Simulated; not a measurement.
# ZnInGaO4: energy over two strains

A grid of calculations on ZnInGaO4 (R3m, No. 160; 7 atoms in the cell), to see where the energy is lowest and how it rises around there.

Program: an electronic-structure code. Level of theory: DFT PBEsol, scalar-relativistic, plane waves, PAW. These are calculated values, not measurements.

3 further runs of the same task are left out: 3 set aside as unsound or not needed. Runs told in other sessions of the task aren't counted.

## Step 1: Starting point

Symmetry: R3m, No. 160, trigonal system. The conventional cell has a = 3.315 Å, b = 3.315 Å, c = 25.751 Å, α = 90.00°, β = 90.00°, γ = 120.00°. Around Zn (site symmetry 3m) lie 4 O at 1.97 to 1.99 Å. In (site symmetry 3m) is surrounded by 6 O at 2.19 Å. Around Ga (site symmetry 3m) lie 5 O at 1.91 to 1.97 Å. Around O (site symmetry 3m) lie 1 Zn at 1.97 Å and 3 In at 2.19 Å. Around O (site symmetry 3m) lie 1 Ga at 1.95 Å and 3 In at 2.19 Å. O (site symmetry 3m) has 3 Ga at 1.91 Å in its first shell of neighbours. O (site symmetry 3m) has 1 Ga at 1.97 Å and 3 Zn at 1.99 Å in its first shell of neighbours.

Coordinates:

```cif
data_structure
_symmetry_space_group_name_H-M 'P 1'
_symmetry_Int_Tables_number 1
_cell_length_a 8.7946
_cell_length_b 8.7946
_cell_length_c 8.7946
_cell_angle_alpha 21.728
_cell_angle_beta 21.728
_cell_angle_gamma 21.728
_cell_volume 81.70
loop_
_atom_site_label
_atom_site_type_symbol
_atom_site_fract_x
_atom_site_fract_y
_atom_site_fract_z
_atom_site_occupancy
Zn1 Zn 0.21868 0.21868 0.21868 1
In1 In 0.00294 0.00294 0.00294 1
Ga1 Ga 0.78713 0.78713 0.78713 1
O1 O 0.29511 0.29511 0.29511 1
O2 O 0.71125 0.71125 0.71125 1
O3 O 0.12117 0.12117 0.12117 1
O4 O 0.86372 0.86372 0.86372 1
```

It goes back to an entry of the Materials Project, which need not be the stable form.

This cell was relaxed beforehand with the same method: volume 11.67 Å³/atom, gap on the mesh 1.18 eV.

## Step 2: Plan of the scan

The energy is mapped over two homogeneous strains; x, y and z are the crystal's own axes (z along the conventional c), which in the input's Cartesian frame point along (-0.50, 0.87, 0.00), (0.87, 0.50, 0.00), (0.00, 0.00, -1.00).

- normal strain along x: 5 values from −15.0 to 15.0 %
- normal strain along y: 5 values from −15.0 to 15.0 %

Nothing else is relaxed (fractional coordinates fixed). Energies count from the relaxed crystal. Points are written as (first, second).

Below, 8 of the grid's runs; all are launched alike.

## Step 3: Grid point (0.0 %, −15.0 %)

File input.yaml:

```yaml
crystal:
  lattice:
    - [1.4089708615, 0.8134697062, 8.5837554507]
    - [-1.5332918199, 1.0287999225, 8.5837554507]
    - [0.1243209584, -1.8422696287, 8.5837554507]
  atoms:
    - { symbol: Zn, position: [0.2186845786, 0.2186845786, 0.2186845786] }
    - { symbol: In, position: [0.0029444925, 0.0029444925, 0.0029444925] }
    - { symbol: Ga, position: [0.7871297805, 0.7871297805, 0.7871297805] }
    - { symbol: O, position: [0.2951124701, 0.2951124701, 0.2951124701] }
    - { symbol: O, position: [0.7112454058, 0.7112454058, 0.7112454058] }
    - { symbol: O, position: [0.1211663978, 0.1211663978, 0.1211663978] }
    - { symbol: O, position: [0.8637178747, 0.8637178747, 0.8637178747] }
basis:
  ecutwfc: 520.0
kpoints:
  mp_grid: { grid: [9, 9, 9] }
hamiltonian:
  xc: pbesol
  pseudopotentials: { kind: paw, paw: { folder: soft_1 } }
scf:
  occupations: { method: gaussian, width: 0.05 }
output:
  forces: true
  stress: true
  eigenvalues: true
```

On the command line:

```bash
$ dft run input.yaml --threads 2 --pin off --max-ram 4096MiB --backend cpu --events-out ev --progress --plain --runs-dir out
```

What it wrote (excerpt; [...] marks lines left out):

```text
Warning: <dir> the record states the generating functional pbe (its physics header spells it `PBE`), which answers neither for hamiltonian.xc's functional nor for the pbesol family's — results may be inconsistent (PPs are generated against a specific XC)
[...]
Warning: RAYON_NUM_THREADS=2 ignored (pool sized by the plan → 2); use --threads N
[...]
Pseudopotentials: kind: paw
Pseudopotential: Zn, paw, valence charge 12, recommended cutoff 420 eV (normal), <dir>
Pseudopotential: In, paw, valence charge 13, recommended cutoff 420 eV (normal), <dir>
Pseudopotential: Ga, paw, valence charge 13, recommended cutoff 420 eV (normal), <dir>
Pseudopotential: O, paw, valence charge 6, recommended cutoff 420 eV (normal), <dir>
Functional definition: PBEsol
[...]
Crystal: 7 atoms, lattice volume = 69.447 Å³
Basis set: ecut = 520 eV, 1871 PW (Γ), FFT grids on a1−a3, −a1+a2, a1, exchange–correlation on 48×48×144 points (8 copies of the dense FFT grid, shifted against one another)
Bands: 38, of which v1, the nominal top of the filled ones, is band 31 counted from 1 (30 counted from 0)
Symmetry: 2 space group operations
Space group: Cm (ITA 8), of the structure as read, at distance tolerance 4.1e-5 Å
k-points: 205 of 729 (time reversal used)
[...]
SCF iter   1: F=—  HF=-14793.549149 eV  |F-HF|=—  |Δ(HF+E_count)|=         —  Δρ=1.08e-1  dr2=5.42e0  ethr=3.10e-3  ⟨swp⟩=6.4  Hψ=35736  notcnv=0
[...]
SCF iter  11: F=-14791.948191 eV  HF=-14791.948191 eV  |F-HF|=9.18e-9  |Δ(HF+E_count)|=   5.20e-8  Δρ=1.29e-5  dr2=7.65e-8  ethr=1.61e-10  ⟨swp⟩=8.6  Hψ=39458  notcnv=0
[...]
SCF converged after 11 iterations
Free energy (F): -14791.948191 eV
[...]
E sigma→0 (E₀):  -14791.948191 eV
Fermi energy:    12.205352 eV
[...]
--- Forces (eV/Å), atoms counted from 1 ---
  atom   1  Zn    -2.78496340    -1.60789937     2.05256613
  atom   2  In     0.07421424     0.04284761    -0.22279770
  atom   3  Ga     4.66900040     2.69564864    -0.38744076
  atom   4  O     -1.43049217    -0.82589504    -2.14710657
  atom   5  O      1.65201087     0.95378892     1.96832472
  atom   6  O     -5.42990604    -3.13495771    -0.00347636
  atom   7  O      3.25012807     1.87646232    -1.26008591
[...]
--- Stress (GPa, compression-positive) ---
       73.202546      26.066276       1.580064
       26.066276      43.103803       0.912251
        1.580064       0.912250      24.888135
  P = ⅓ Tr σ = 47.0648 GPa (470.648 kbar)
--- Band table (eV; the first three rows and the last of 205) ---
[...]
```

It took 87 s on 2 threads of Arm Neoverse N1, shared host; peak memory 0.76 GiB.

Energy on the map's scale: 390 meV/atom.

## Step 4: Point (0.0 %, 15.0 %)

input.yaml: that of step 3 with these lines changed.

```diff
@@ -2,5 +2,5 @@
   lattice:
-    - [1.4089708615, 0.8134697062, 8.5837554507]
-    - [-1.5332918199, 1.0287999225, 8.5837554507]
-    - [0.1243209584, -1.8422696287, 8.5837554507]
+    - [1.906254695, 1.1005766613, 8.5837554507]
+    - [-1.7819337366, 0.885246445, 8.5837554507]
+    - [-0.1243209584, -1.9858231063, 8.5837554507]
   atoms:
```

On the command line:

```bash
$ dft run input.yaml --threads 2 --pin off --max-ram 4096MiB --backend cpu --events-out ev --progress --plain --runs-dir out
```

What it wrote (excerpt; [...] marks lines left out):

```text
[...]
SCF converged after 10 iterations
Free energy (F): -14793.483957 eV
[...]
E sigma→0 (E₀):  -14793.483957 eV
Entropy (-TS):   -0.000000 eV (-0.000 meV/atom)
Fermi energy:    6.606791 eV
[...]
--- Forces (eV/Å), atoms counted from 1 ---
  atom   1  Zn    -0.06928331    -0.04000073    -0.68829780
  atom   2  In     0.03770537     0.02176920     0.30469046
  atom   3  Ga     0.36424160     0.21029499     0.27552585
  atom   4  O     -0.21249621    -0.12268475     0.57131794
  atom   5  O     -0.06200268    -0.03579726    -0.57984077
  atom   6  O      0.31193780     0.18009737     0.10165143
  atom   7  O     -0.37010051    -0.21367763     0.01493193
[...]
--- Stress (GPa, compression-positive) ---
      -21.795093      -6.579240       1.735221
       -6.579240     -14.198042       1.001830
        1.735221       1.001830     -11.726720
  P = ⅓ Tr σ = -15.9066 GPa (-159.066 kbar)
--- Band table (eV; the first three rows and the last of 205) ---
[...]
```

It took 1.8 min on 2 threads of Arm Neoverse N1, shared host; peak memory 0.91 GiB.

That is 171 meV/atom from the zero.

## Step 5: The run at (−15.0 %, −15.0 %)

input.yaml: that of step 4 with these lines changed.

```diff
@@ -2,5 +2,5 @@
   lattice:
-    - [1.906254695, 1.1005766613, 8.5837554507]
-    - [-1.7819337366, 0.885246445, 8.5837554507]
-    - [-0.1243209584, -1.9858231063, 8.5837554507]
+    - [1.4089708615, 0.8134697062, 8.5837554507]
+    - [-1.4089708615, 0.8134697062, 8.5837554507]
+    - [0.0, -1.6269394124, 8.5837554507]
   atoms:
@@ -26 +26,5 @@
   eigenvalues: true
+  write_density: true
+  write_potential: true
+  elf: true
+  volumetric_format: npy
```

On the command line:

```bash
$ dft run input.yaml --threads 2 --pin off --max-ram 4096MiB --backend cpu --events-out ev --progress --plain --runs-dir out
```

What it wrote:

```text
Warning: <dir> the record states the generating functional pbe (its physics header spells it `PBE`), which answers neither for hamiltonian.xc's functional nor for the pbesol family's — results may be inconsistent (PPs are generated against a specific XC)
Warning: <dir> the record states the generating functional pbe (its physics header spells it `PBE`), which answers neither for hamiltonian.xc's functional nor for the pbesol family's — results may be inconsistent (PPs are generated against a specific XC)
Warning: <dir> the record states the generating functional pbe (its physics header spells it `PBE`), which answers neither for hamiltonian.xc's functional nor for the pbesol family's — results may be inconsistent (PPs are generated against a specific XC)
Warning: <dir> the record states the generating functional pbe (its physics header spells it `PBE`), which answers neither for hamiltonian.xc's functional nor for the pbesol family's — results may be inconsistent (PPs are generated against a specific XC)
Warning: RAYON_NUM_THREADS=2 ignored (pool sized by the plan → 2); use --threads N
basis.fft_grid_basis auto: the FFT boxes are laid along the combinations [[1, -1, 0], [0, 1, 0], [0, -1, 1]] of the cell's own vectors, 2.818, 8.737 and 2.818 Å long. The dense box has 24×72×24 points. Along the cell's own vectors, as sized, it would have 72×72×72, 9.00 times as many. Of the 6 symmetry operations that the crystal satisfies within crystal.symmetry.tolerance (time reversal apart; of a slab, those that keep its plane) the dense box along the cell's own vectors carries 6, and the one as laid loses 4 of those. basis.fft_grid_basis: typed keeps the cell's own vectors: state it where this run's energies or levels are differenced outside the engine with another run's, or held beside a run that keeps those vectors. Those combinations have planes normal to reciprocal vector 3, as the cell's own vectors have. Each planar average written beside output.write_density, output.write_potential has a row for each plane of the box: 24. The volumetric files lie along those combinations, not along the cell's own vectors: a cube or XSF file states them, and fields.json those of NumPy files.
Engine: dft, aarch64-unknown-linux-gnu
[... 6 set-up lines as earlier in the session ...]
  exchange = pbesol_x
  correlation = pbesol_c
Crystal: 7 atoms, lattice volume = 59.030 Å³
Basis set: ecut = 520 eV, 1573 PW (Γ), FFT grids on a1−a2, a2, −a2+a3, exchange–correlation on 48×144×48 points (8 copies of the dense FFT grid, shifted against one another)
Bands: 38, of which v1, the nominal top of the filled ones, is band 31 counted from 1 (30 counted from 0)
Symmetry: 6 space group operations
Space group: R3m (ITA 160), of the structure as read, at distance tolerance 3.9e-5 Å
k-points: 85 of 729 (time reversal used)
Non-local potential: Zn, projectors of the file, l = 0: 2, l = 1: 2, l = 2: 3, l = 3: 1
Non-local potential: In, projectors of the file, l = 0: 2, l = 1: 2, l = 2: 2, l = 3: 1
Non-local potential: Ga, projectors of the file, l = 0: 2, l = 1: 2, l = 2: 3, l = 3: 1
Non-local potential: O, projectors of the file, l = 0: 2, l = 1: 2, l = 2: 1
PAW form: soft (Blöchl's): semilocal exchange-correlation on the pseudo side does not see the compensation charge
PAW frozen core: Zn, regenerated for the run's functional, and the local potential with it (the file was generated under x = pbe(κ = 0.804, μ = 0.2195149727645171), c = pbe(β = 0.06672455060314922))
PAW frozen core: In, regenerated for the run's functional, and the local potential with it (the file was generated under x = pbe(κ = 0.804, μ = 0.2195149727645171), c = pbe(β = 0.06672455060314922))
PAW frozen core: Ga, regenerated for the run's functional, and the local potential with it (the file was generated under x = pbe(κ = 0.804, μ = 0.2195149727645171), c = pbe(β = 0.06672455060314922))
PAW frozen core: O, regenerated for the run's functional, and the local potential with it (the file was generated under x = pbe(κ = 0.804, μ = 0.2195149727645171), c = pbe(β = 0.06672455060314922))
PAW one-centre angular grid: Zn, 590 points (default); XC on 64 Gauss nodes
PAW one-centre angular grid: In, 590 points (default); XC on 64 Gauss nodes
PAW one-centre angular grid: Ga, 590 points (default); XC on 64 Gauss nodes
PAW one-centre angular grid: O, 110 points (default); XC on 64 Gauss nodes
Initial density: superposition of atomic densities (chi_scale 0.1, normalization cell, long waves kept (reshape's long-wave potential 0.73 eV rms))
Initial wavefunctions: pseudopotential atomic-orbital guess
Functional: x = pbesol(κ = 0.804, μ = 0.12345679012345678), c = pbesol(β = 0.046)
SCF iter   1: F=—  HF=-14788.601110 eV  |F-HF|=—  |Δ(HF+E_count)|=         —  Δρ=1.29e-1  dr2=7.20e0  ethr=3.10e-3  ⟨swp⟩=6.8  Hψ=15345  notcnv=0  defer=7
preconditioner: auto → Resta (q_TF=auto, 2.751 Å⁻¹)  ε∞=4.8  [insulator: Δε(μ)=3.625 eV  Ē_g=19.595 eV  σ=0.050 eV  W_gap=1.00  n_scr=18 (ndim 8)  ℏωp=38.1 eV  f_vac=0.000  D(μ)=0.00/eV (n_scr^D=0)  ε∞_Penn≈4.8]
SCF iter   2: F=—  HF=-14786.964974 eV  |F-HF|=—  |Δ(HF+E_count)|=    1.64e0  Δρ=4.76e-2  dr2=1.27e0  ethr=3.10e-3  ⟨swp⟩=3.0  Hψ=7196  notcnv=0  defer=225
SCF iter   3: F=—  HF=-14786.655284 eV  |F-HF|=—  |Δ(HF+E_count)|=   3.10e-1  Δρ=2.36e-2  dr2=2.90e-1  ethr=2.05e-3  ⟨swp⟩=2.4  Hψ=5510  notcnv=0  defer=219
SCF iter   4: F=—  HF=-14786.570424 eV  |F-HF|=—  |Δ(HF+E_count)|=   8.49e-2  Δρ=1.10e-2  dr2=4.19e-2  ethr=4.68e-4  ⟨swp⟩=3.3  Hψ=5931  notcnv=0  defer=216
SCF iter   5: F=—  HF=-14786.569571 eV  |F-HF|=—  |Δ(HF+E_count)|=   8.52e-4  Δρ=4.03e-3  dr2=6.32e-3  ethr=6.76e-5  ⟨swp⟩=2.4  Hψ=5943  notcnv=0  defer=207
SCF iter   6: F=—  HF=-14786.571150 eV  |F-HF|=—  |Δ(HF+E_count)|=   1.58e-3  Δρ=1.27e-3  dr2=6.76e-4  ethr=1.02e-5  ⟨swp⟩=2.0  Hψ=6012  notcnv=0  defer=207
SCF iter   7: F=—  HF=-14786.570572 eV  |F-HF|=—  |Δ(HF+E_count)|=   5.78e-4  Δρ=5.79e-4  dr2=1.25e-4  ethr=1.09e-6  ⟨swp⟩=2.4  Hψ=5740  notcnv=0  defer=207
SCF iter   8: F=—  HF=-14786.570640 eV  |F-HF|=—  |Δ(HF+E_count)|=   6.76e-5  Δρ=2.35e-4  dr2=2.27e-5  ethr=2.01e-7  ⟨swp⟩=2.1  Hψ=5442  notcnv=0  defer=207
SCF iter   9: F=—  HF=-14786.570642 eV  |F-HF|=—  |Δ(HF+E_count)|=   2.63e-6  Δρ=9.81e-5  dr2=3.76e-6  ethr=3.66e-8  ⟨swp⟩=2.0  Hψ=5433  notcnv=0  defer=207
SCF iter  10: F=—  HF=-14786.570642 eV  |F-HF|=—  |Δ(HF+E_count)|=   4.29e-7  Δρ=3.69e-5  dr2=5.53e-7  ethr=6.07e-9  ⟨swp⟩=2.7  Hψ=5815  notcnv=0  defer=207
SCF iter  11: F=-14786.570642 eV  HF=-14786.570642 eV  |F-HF|=1.01e-8  |Δ(HF+E_count)|=   2.52e-9  Δρ=1.07e-5  dr2=4.69e-8  ethr=1.61e-10  ⟨swp⟩=19.0  Hψ=29914  notcnv=0
SCF 1 converged in 11 iterations: F = -14786.570642 eV  dr2 = 4.69e-8
  Residual-converged pass: ⟨swp⟩=1.0  Hψ=3573  notcnv=0  max |occ|·‖R‖ = 7.0e-9 eV (tolerance 1.0e-8 eV)  dr2=4.69e-8  dr2_onsite=1.93e-8  max |Δocc| = 1.4e-171
SCF converged after 11 iterations
Free energy (F): -14786.570642 eV
Harris-Foulkes:  -14786.570642 eV  (|F-HF|=1.01e-8)
Internal energy: -14786.570642 eV  (E = F + TS)
E sigma→0 (E₀):  -14786.570642 eV
Fermi energy:    16.030387 eV
--- Per-component energies (eV) ---
  E_band       = 308.776658
  E_kinetic    = 1209.925618
  E_local      = -4721.994810  (includes V_loc(G=0)·N_el)
  E_nonlocal   = 1296.500583
  E_hartree    = 2208.449069
  E_xc         = -577.812411
  E_vxc        = -577.208549  (∫ρ·V_xc dr)
  E_paw        = -8604.505486  (= ΣΔE_a)
  E_vpaw       = -1315.352032  (= ΣTr[D̂ρ^β])
  E_aug_tail   = 0.000960  (compensation charges beyond the density's cutoff)
  E_ewald      = -5599.171555
  E_core_change = 2.037390  (= ΣΔE_core)
  E_smearing   = -0.000000  (= −TS)
  E_closure    = 0.000000  (closes the sum)
  Σ components = -14786.570642   (vs F -14786.570642, Δ=0.00e0)
--- Forces (eV/Å), atoms counted from 1 ---
  atom   1  Zn     0.00000000     0.00000000     4.91791165
  atom   2  In     0.00000000    -0.00000000    -0.49921094
  atom   3  Ga     0.00000000     0.00000000    -0.87200201
  atom   4  O      0.00000000    -0.00000000    -5.39367101
  atom   5  O      0.00000000     0.00000000     5.11896739
  atom   6  O      0.00000000    -0.00000000     0.07430424
  atom   7  O      0.00000000    -0.00000000    -3.34628515
  max |Σ_I F_I| component: 1.42e-5 eV/Å
--- Stress (GPa, compression-positive) ---
      159.549269       0.000000       0.000000
        0.000000     159.549269       0.000000
        0.000000       0.000000      65.521096
  P = ⅓ Tr σ = 128.2065 GPa (1282.065 kbar)
--- Band table (eV; the first three rows and the last of 85) ---
  k-point 0: bands = ["-9.3326", "-6.2808", "-5.8207", "-4.1899", "-1.6603", "-1.6603", "0.0410", "0.0410", "0.4377", "0.9286", "0.9286", "1.2211", "2.2524", "2.2524", "5.8399", "7.0531", "7.0531", "8.2430", "9.1013", "9.7531", "9.7531", "10.5236", "10.5236", "10.9403", "12.4726", "12.4726", "13.3339", "14.2354", "14.2354", "15.0627", "15.0627", "16.9961", "19.7814", "20.8941", "21.6410", "24.8916", "26.9101", "26.9101"]
  k-point 1: bands = ["-9.1880", "-6.1036", "-5.7085", "-4.2957", "-1.6370", "-1.5539", "-0.0351", "0.0341", "0.3985", "1.0580", "1.0866", "1.3401", "2.2156", "2.2740", "6.0452", "6.9304", "7.1382", "8.1183", "8.9345", "9.7255", "9.8000", "9.9841", "10.1926", "11.0195", "12.0896", "12.3891", "13.2571", "13.6151", "14.1187", "14.5383", "14.8744", "17.7599", "20.1004", "21.3000", "22.4062", "25.0727", "26.2381", "26.6229"]
  k-point 2: bands = ["-8.8103", "-5.6592", "-5.4123", "-4.5156", "-1.5061", "-1.2664", "-0.2097", "0.0162", "0.4049", "1.2099", "1.3559", "1.6644", "2.1808", "2.4923", "6.4002", "6.7416", "7.3160", "7.3509", "8.5266", "9.2770", "9.2836", "9.8010", "9.9606", "10.8091", "11.5357", "12.0439", "12.3128", "13.2014", "13.5587", "13.8919", "14.4283", "19.1712", "20.6812", "22.0077", "23.8787", "25.0764", "25.4864", "26.3705"]
  k-point 84: bands = ["-9.1865", "-6.1483", "-5.6639", "-4.2878", "-1.6370", "-1.5540", "-0.0349", "0.0341", "0.3472", "1.0580", "1.0657", "1.4078", "2.2156", "2.2677", "6.0374", "6.9306", "7.1384", "8.1621", "8.9790", "9.7019", "9.7362", "9.9774", "10.1756", "11.0721", "12.0762", "12.4006", "13.1956", "13.6008", "14.1166", "14.5277", "14.8703", "18.4157", "19.1184", "21.6509", "22.5533", "24.7463", "26.2906", "26.9024"]
```

It took 47 s on 2 threads of Arm Neoverse N1, shared host; peak memory 0.49 GiB.

The maps below are laid out on this run's own conventional cell (a, b, c = 2.818, 2.818, 25.751 Å).

Density in a lattice plane of the grid's cell (edges 2.82 and 25.75 Å, at 0.000 of the third edge), which holds Zn and In and Ga and O.

Ten even steps from '0' (0.05 e/Å³) to '9' (17.83 e/Å³):
```
000000
000000
210001
910001
000000
310001
000000
000000
000000
000000
000000
000000
000000
410001
000000
300000
000000
100000
000000
630003
```
Columns run along the first of these edges and rows up along the second, over one cell in 6 and 20 even steps from the bottom left corner. Atoms in the plane (fractional): Zn at (0.00, 0.22), In at (0.00, 0.00), Ga at (0.00, 0.79), O at (0.00, 0.30), O at (0.00, 0.71), O at (0.00, 0.12), O at (0.00, 0.86).

ELF in the same plane.

Values, 12 rows by 6 columns:
```
0.07 0.07 0.10 0.13 0.10 0.07
0.67 0.52 0.14 0.05 0.14 0.52
0.32 0.24 0.10 0.09 0.10 0.24
0.20 0.13 0.17 0.19 0.17 0.13
0.04 0.06 0.10 0.11 0.10 0.06
0.02 0.04 0.11 0.16 0.11 0.04
0.02 0.04 0.09 0.11 0.09 0.04
0.40 0.22 0.17 0.20 0.17 0.22
0.12 0.14 0.10 0.05 0.10 0.14
0.12 0.08 0.13 0.27 0.13 0.08
0.46 0.23 0.09 0.14 0.09 0.23
0.00 0.05 0.17 0.11 0.17 0.05
```
Columns run along the first of these edges and rows up along the second, over one cell in 6 and 12 even steps from the bottom left corner. Atoms in the plane (fractional): Zn at (0.00, 0.22), In at (0.00, 0.00), Ga at (0.00, 0.79), O at (0.00, 0.30), O at (0.00, 0.71), O at (0.00, 0.12), O at (0.00, 0.86).

Both are smooth fields of the valence electrons: close to the nuclei they are not physical.

Outside the cores ELF peaks at 0.83 beside O, off the lines to its neighbours, 0.6 Å from O; 0.83 in the shell around O, 0.6 Å from O; 0.82 on the O–Ga line, 0.7 Å from O.

On the map this point reads 1158 meV/atom.

## Step 6: Point (−15.0 %, 15.0 %)

input.yaml: that of step 5 with these lines changed.

```diff
@@ -2,5 +2,5 @@
   lattice:
-    - [1.4089708615, 0.8134697062, 8.5837554507]
-    - [-1.4089708615, 0.8134697062, 8.5837554507]
-    - [0.0, -1.6269394124, 8.5837554507]
+    - [1.906254695, 1.1005766613, 8.5837554507]
+    - [-1.6576127783, 0.6699162286, 8.5837554507]
+    - [-0.2486419167, -1.77049289, 8.5837554507]
   atoms:
@@ -26,5 +26 @@
   eigenvalues: true
-  write_density: true
-  write_potential: true
-  elf: true
-  volumetric_format: npy
```

On the command line:

```bash
$ dft run input.yaml --threads 2 --pin off --max-ram 4096MiB --backend cpu --events-out ev --progress --plain --runs-dir out
```

What it wrote (excerpt; [...] marks lines left out):

```text
[...]
SCF converged after 10 iterations
Free energy (F): -14792.417141 eV
[...]
E sigma→0 (E₀):  -14792.417126 eV
Entropy (-TS):   -0.000029 eV (-0.004 meV/atom)
Fermi energy:    9.305537 eV
[...]
--- Forces (eV/Å), atoms counted from 1 ---
  atom   1  Zn     1.19116751     0.68772088     0.49606603
  atom   2  In     0.02047622     0.01182195     0.12248566
  atom   3  Ga    -1.24007937    -0.71596016     0.00341969
  atom   4  O      0.47000316     0.27135645    -0.59270262
  atom   5  O     -0.99627834    -0.57520157     0.37411259
  atom   6  O      2.59584152     1.49870980     0.06637210
  atom   7  O     -2.04109949    -1.17842934    -0.46975551
[...]
--- Stress (GPa, compression-positive) ---
        1.831628     -24.524217       1.768648
      -24.524217      30.149754       1.021129
        1.768649       1.021130       2.220312
  P = ⅓ Tr σ = 11.4006 GPa (114.006 kbar)
--- Band table (eV; the first three rows and the last of 205) ---
[...]
```

Run time: 92 s. Hardware: 2 threads of Arm Neoverse N1, shared host; peak memory 0.82 GiB.

Energy on the map's scale: 323 meV/atom.

[end of part 1 of 2]
